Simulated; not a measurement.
# CH4BFOS: one molecule under many settings

How do the results and run time of CH4BFOS respond when the settings are drawn wide?

Method: the settings change from run to run; program: unnamed code, Gaussian basis.

## (1) The molecule

The structure was relaxed beforehand with PBE0-D4 in a triple-zeta def2 set.

SMILES `OBC(F)S`, 9 atoms, charge 0, spin multiplicity 1.

Atoms are counted from 1 here; the program's logs count them from 0.

Bond lengths: O1–B2 1.340 Å, O1–H6 0.966 Å, B2–C3 1.589 Å, B2–H7 1.194 Å, C3–F4 1.403 Å, C3–S5 1.790 Å, C3–H8 1.094 Å, S5–H9 1.344 Å. Angles: B2–O1–H6 111.6°, O1–B2–C3 118.9°, O1–B2–H7 119.4°, C3–B2–H7 121.7°, B2–C3–F4 109.4°, B2–C3–S5 109.8°, B2–C3–H8 110.7°, F4–C3–S5 111.7°, F4–C3–H8 106.5°, S5–C3–H8 108.7°, C3–S5–H9 97.3°.

## (2) B97M-V/def2-TZVPD

This run has a grid of angular degree 47.

Input file in.yaml:

```yaml
crystal:
  periodic: [false, false, false]
  atoms:
    - {symbol: O, position_ang: [0.362785, 1.124364, -1.681254]}
    - {symbol: B, position_ang: [0.724685, 0.741924, -0.449276]}
    - {symbol: C, position_ang: [-0.038318, -0.473373, 0.232506]}
    - {symbol: F, position_ang: [-0.944768, -1.027514, -0.683238]}
    - {symbol: S, position_ang: [-0.860619, 0.085951, 1.720341]}
    - {symbol: H, position_ang: [-0.364414, 0.586212, -2.020680]}
    - {symbol: H, position_ang: [1.617500, 1.311183, 0.102111]}
    - {symbol: H, position_ang: [0.662284, -1.270738, 0.498047]}
    - {symbol: H, position_ang: [-1.070734, -1.124409, 2.264343]}
basis:
  gaussian: {orbitals: def2-TZVPD, final_grid: {core_spheres: 20, valence_spheres: 16, degree: 47}}
hamiltonian: {xc: {name: B97M-V}}
output: {forces: true}
```

Started as:

```console
$ dft run in.yaml --threads 2 --pin off --events-out ev --progress --plain --max-ram 4352MiB
```

Log, shortened:

```text
Functional definition: B97M-V
  name "B97M-V"
  cite "Mardirossian & Head-Gordon, J. Chem. Phys. 142, 074111 (2015) doi:10.1063/1.4907719"
  cite "Becke, J. Chem. Phys. 107, 8554 (1997) doi:10.1063/1.475007"
  cite "Vydrov & Van Voorhis, J. Chem. Phys. 133, 244103 (2010) doi:10.1063/1.3521275"
  # Of w^i u^j: cxij and so on, Table III.
[...]
  gx(w, u) = cx00 + cx01*u + cx02*u^2 + (cx10 + cx11*u)*w
  gss(w, u) = css00 + css02*u^2 + css10*w + (css32*w^3 + css42*w^4)*u^2
  gos(w, u) = cos00 + cos01*u + cos03*u^3 + cos10*w + cos32*w^3*u^2
[...]
      + integral(e_c_pw_mod_opposite_spin*gos(b97_w_opposite, b97_u_opposite)) + vv10(b, c)
1217 factors; their error is unknown
[...]
mean field -17377.91862157 eV, -638.6267301664 hartree, gradient 5.5e-5 eV, S^2 0.000000; 0 other end points of the search recorded, 0 dependent functions left out
[...]
reference -17377.91871747 eV, -638.6267336907 hartree; 24, 24 occupied and 212, 212 virtual orbitals, 1217 factors
Total energy: -17377.91871747 eV, -638.6267336907 hartree
Atom 0 at     0.362785     1.124364    -1.681254 Å, force    -0.034447    -0.021353    -0.016335 eV/Å
Atom 1 at     0.724685     0.741924    -0.449276 Å, force    -0.054399    -0.105229     0.026536 eV/Å
Atom 2 at    -0.038318    -0.473373     0.232506 Å, force     0.358396     0.110951     0.142213 eV/Å
Atom 3 at    -0.944768    -1.027514    -0.683238 Å, force    -0.103833    -0.045951    -0.103510 eV/Å
Atom 4 at    -0.860619     0.085951     1.720341 Å, force    -0.027878    -0.096561     0.010947 eV/Å
Atom 5 at    -0.364414     0.586212    -2.020680 Å, force     0.054016     0.033049     0.029334 eV/Å
Atom 6 at     1.617500     1.311183     0.102111 Å, force    -0.059300    -0.033784    -0.033615 eV/Å
Atom 7 at     0.662284    -1.270738     0.498047 Å, force    -0.134401     0.101974    -0.046139 eV/Å
Atom 8 at    -1.070734    -1.124409     2.264343 Å, force     0.001846     0.056905    -0.009431 eV/Å
Dipole moment:     0.053001    -0.284375     0.081960 e Å
```

Run time: 14 s. Hardware: 2 threads of Arm Neoverse V2, shared host; peak memory 0.35 GiB.

Largest force 0.401 eV/Å, dipole 1.44 D.

## (3) SPW92/pcseg-2

Set apart from the defaults: multiplicity 3, atoms shaken by 0.15 Å, finite nuclei, a point charge of -1.00 e beside it.

Input file in.yaml:

```yaml
crystal:
  periodic: [false, false, false]
  atoms:
    - {symbol: O, position_ang: [0.243686, 0.879562, -1.846332]}
    - {symbol: B, position_ang: [0.679895, 0.661323, -0.527776]}
    - {symbol: C, position_ang: [0.078519, -0.430946, 0.502616]}
    - {symbol: F, position_ang: [-0.953258, -0.997515, -0.552740]}
    - {symbol: S, position_ang: [-0.989094, 0.019106, 1.820676]}
    - {symbol: H, position_ang: [-0.197985, 0.354556, -2.006310]}
    - {symbol: H, position_ang: [1.581863, 1.220616, 0.202338]}
    - {symbol: H, position_ang: [0.926534, -1.296951, 0.625708]}
    - {symbol: H, position_ang: [-1.023945, -1.199263, 2.360875]}
basis:
  gaussian: {orbitals: pcseg-2, nuclear_model: gaussian, point_charges: [{charge: -1.00, position_ang: [4.746, 0.707, 0.871]}]}
magnetization: {spin_polarized: true, initial_magnetization: 2}
hamiltonian: {xc: {name: SPW92}}
output: {forces: true}
```

Launched as before.

Log, shortened:

```text
Functional definition: SPW92
  name "SPW92"
  cite "Dirac, Proc. Camb. Phil. Soc. 26, 376 (1930) doi:10.1017/S0305004100016108"
  cite "Slater, Phys. Rev. 81, 385 (1951) doi:10.1103/PhysRev.81.385"
  cite "Perdew & Wang, Phys. Rev. B 45, 13244 (1992) doi:10.1103/PhysRevB.45.13244"
[...]
1105 factors; their error is unknown
[...]
mean field -17286.13539524 eV, -635.2537588117 hartree, gradient 2.5e-5 eV, S^2 2.001988; 8 other end points of the search recorded, 0 dependent functions left out
[...]
reference -17286.13544219 eV, -635.2537605371 hartree; 25, 23 occupied and 185, 187 virtual orbitals, 1105 factors
Total energy: -17286.13544219 eV, -635.2537605371 hartree
Atom 0 at     0.243686     0.879562    -1.846332 Å, force    23.103341    26.636463    10.418798 eV/Å
Atom 1 at     0.679895     0.661323    -0.527776 Å, force    -0.392597     0.836589    -0.675001 eV/Å
Atom 2 at     0.078519    -0.430946     0.502616 Å, force     0.028263    -1.768808    -2.271221 eV/Å
Atom 3 at    -0.953258    -0.997515    -0.552740 Å, force     1.387971    -0.020658     1.476513 eV/Å
Atom 4 at    -0.989094     0.019106     1.820676 Å, force     1.101586     1.577485    -0.623046 eV/Å
Atom 5 at    -0.197985     0.354556    -2.006310 Å, force   -22.748884   -26.878073    -9.041521 eV/Å
Atom 6 at     1.581863     1.220616     0.202338 Å, force    -0.069732    -0.315651    -0.275736 eV/Å
Atom 7 at     0.926534    -1.296951     0.625708 Å, force    -1.818757     1.530936     0.401442 eV/Å
Atom 8 at    -1.023945    -1.199263     2.360875 Å, force    -0.375648    -1.586881     0.592261 eV/Å
Dipole moment:     0.527951    -0.177207     0.379705 e Å
```

It took 9.5 s on 2 threads of Arm Neoverse V2, shared host; peak memory 0.54 GiB.

Largest force 36.767 eV/Å, dipole 3.24 D, ⟨S²⟩ 2.002.

## (4) B3LYP5/STO-3G

Set apart from the defaults: charge -1, multiplicity 2, density fitting with cc-pVTZ-jkfit, a point charge of 2.00 e beside it, the search for lower states set to light.

Input file in.yaml:

```yaml
crystal:
  periodic: [false, false, false]
  atoms:
    - {symbol: O, position_ang: [0.362785, 1.124364, -1.681254]}
    - {symbol: B, position_ang: [0.724685, 0.741924, -0.449276]}
    - {symbol: C, position_ang: [-0.038318, -0.473373, 0.232506]}
    - {symbol: F, position_ang: [-0.944768, -1.027514, -0.683238]}
    - {symbol: S, position_ang: [-0.860619, 0.085951, 1.720341]}
    - {symbol: H, position_ang: [-0.364414, 0.586212, -2.020680]}
    - {symbol: H, position_ang: [1.617500, 1.311183, 0.102111]}
    - {symbol: H, position_ang: [0.662284, -1.270738, 0.498047]}
    - {symbol: H, position_ang: [-1.070734, -1.124409, 2.264343]}
basis:
  gaussian: {orbitals: STO-3G, fitting: {mean_field: cc-pVTZ-jkfit}, point_charges: [{charge: 2.00, position_ang: [4.705, 0.043, -0.045]}]}
total_charge: -1
magnetization: {spin_polarized: true, initial_magnetization: 1}
hamiltonian: {xc: {name: B3LYP5}}
scf: {lower_state_search: light}
output: {forces: true}
```

Same command.

Log, shortened:

```text
Functional definition: B3LYP5
  name "B3LYP5"
  cite "Stephens, Devlin, Chabalowski & Frisch, J. Phys. Chem. 98, 11623 (1994) doi:10.1021/j100096a001"
  cite "Becke, Phys. Rev. A 38, 3098 (1988) doi:10.1103/PhysRevA.38.3098"
  cite "Lee, Yang & Parr, Phys. Rev. B 37, 785 (1988) doi:10.1103/PhysRevB.37.785"
  cite "Vosko, Wilk & Nusair, Can. J. Phys. 58, 1200 (1980) doi:10.1139/p80-159"
[...]
557 factors; integrals over basis functions are off by at most 8.3e-4 eV
[...]
mean field -17164.56717269 eV, -630.7862090348 hartree, gradient 2.8e-5 eV, S^2 0.752237; 0 other end points of the search recorded, 0 dependent functions left out
[...]
reference -17164.56733504 eV, -630.7862150012 hartree; 25, 24 occupied and 8, 9 virtual orbitals, 557 factors
Total energy: -17164.56733504 eV, -630.7862150012 hartree
Atom 0 at     0.362785     1.124364    -1.681254 Å, force     1.220289     3.901746    -4.483317 eV/Å
Atom 1 at     0.724685     0.741924    -0.449276 Å, force     2.296473    -1.858444     4.321644 eV/Å
Atom 2 at    -0.038318    -0.473373     0.232506 Å, force     1.778848     1.531443    -1.439530 eV/Å
Atom 3 at    -0.944768    -1.027514    -0.683238 Å, force    -0.929435    -0.590294    -1.099190 eV/Å
Atom 4 at    -0.860619     0.085951     1.720341 Å, force    -0.855157     1.048390     1.837336 eV/Å
Atom 5 at    -0.364414     0.586212    -2.020680 Å, force    -2.175582    -1.830645    -0.441889 eV/Å
Atom 6 at     1.617500     1.311183     0.102111 Å, force     0.151887    -0.173757    -0.166534 eV/Å
Atom 7 at     0.662284    -1.270738     0.498047 Å, force     0.537421    -1.508542     0.936984 eV/Å
Atom 8 at    -1.070734    -1.124409     2.264343 Å, force    -0.390171    -0.886172     0.637367 eV/Å
Dipole moment:    -0.961226    -0.714733     0.343001 e Å
```

Run time: 1.1 s. Hardware: 2 threads of Arm Neoverse V2, shared host.

Largest force 6.067 eV/Å, ⟨S²⟩ 0.752.

## (5) B3LYP/def2-SVPD

Set apart from the defaults: atoms shaken by 0.08 Å, high accuracy.

Input file in.yaml:

```yaml
crystal:
  periodic: [false, false, false]
  atoms:
    - {symbol: O, position_ang: [0.285327, 1.168954, -1.769364]}
    - {symbol: B, position_ang: [0.619507, 0.746522, -0.536834]}
    - {symbol: C, position_ang: [0.131176, -0.446221, 0.206349]}
    - {symbol: F, position_ang: [-0.909366, -0.983205, -0.664905]}
    - {symbol: S, position_ang: [-0.869551, 0.071618, 1.629623]}
    - {symbol: H, position_ang: [-0.434291, 0.711968, -2.036791]}
    - {symbol: H, position_ang: [1.696025, 1.463195, 0.187804]}
    - {symbol: H, position_ang: [0.647442, -1.268054, 0.506321]}
    - {symbol: H, position_ang: [-1.096591, -1.023893, 2.229027]}
basis:
  gaussian: {orbitals: def2-SVPD}
hamiltonian: {xc: {name: B3LYP}}
accuracy: high
output: {forces: true}
```

Same command.

Log, shortened:

```text
Functional definition: B3LYP
  name "B3LYP"
  cite "Stephens, Devlin, Chabalowski & Frisch, J. Phys. Chem. 98, 11623 (1994) doi:10.1021/j100096a001"
  cite "Becke, Phys. Rev. A 38, 3098 (1988) doi:10.1103/PhysRevA.38.3098"
  cite "Lee, Yang & Parr, Phys. Rev. B 37, 785 (1988) doi:10.1103/PhysRevB.37.785"
  cite "Vosko, Wilk & Nusair, Can. J. Phys. 58, 1200 (1980) doi:10.1139/p80-159"
[...]
2909 factors; integrals over basis functions are off by at most 3.8e-9 eV
[...]
mean field -17370.20450279 eV, -638.3432415299 hartree, gradient 9.1e-8 eV, S^2 0.000000; 0 other end points of the search recorded, 0 dependent functions left out
[...]
reference -17370.20454463 eV, -638.3432430677 hartree; 24, 24 occupied and 121, 121 virtual orbitals, 2909 factors
Total energy: -17370.20454463 eV, -638.3432430677 hartree
Atom 0 at     0.285327     1.168954    -1.769364 Å, force     3.468317     2.067644     2.553904 eV/Å
Atom 1 at     0.619507     0.746522    -0.536834 Å, force     5.211637     4.023122     0.719981 eV/Å
Atom 2 at     0.131176    -0.446221     0.206349 Å, force    -5.333322     0.086025    -0.038073 eV/Å
Atom 3 at    -0.909366    -0.983205    -0.664905 Å, force     0.233457    -0.718677    -0.687371 eV/Å
Atom 4 at    -0.869551     0.071618     1.629623 Å, force     0.549038     3.487973    -0.218617 eV/Å
Atom 5 at    -0.434291     0.711968    -2.036791 Å, force    -4.039610    -2.608051    -2.068843 eV/Å
Atom 6 at     1.696025     1.463195     0.187804 Å, force    -2.386454    -1.389070    -1.769212 eV/Å
Atom 7 at     0.647442    -1.268054     0.506321 Å, force     2.484028    -2.356388     0.628408 eV/Å
Atom 8 at    -1.096591    -1.023893     2.229027 Å, force    -0.187092    -2.592578     0.879821 eV/Å
Dipole moment:    -0.013003    -0.354474     0.115042 e Å
```

Wall time 11 s (2 threads of Arm Neoverse V2, shared host); peak memory 0.66 GiB.

Largest force 6.623 eV/Å, dipole 1.79 D.

[end of part 1 of 2]
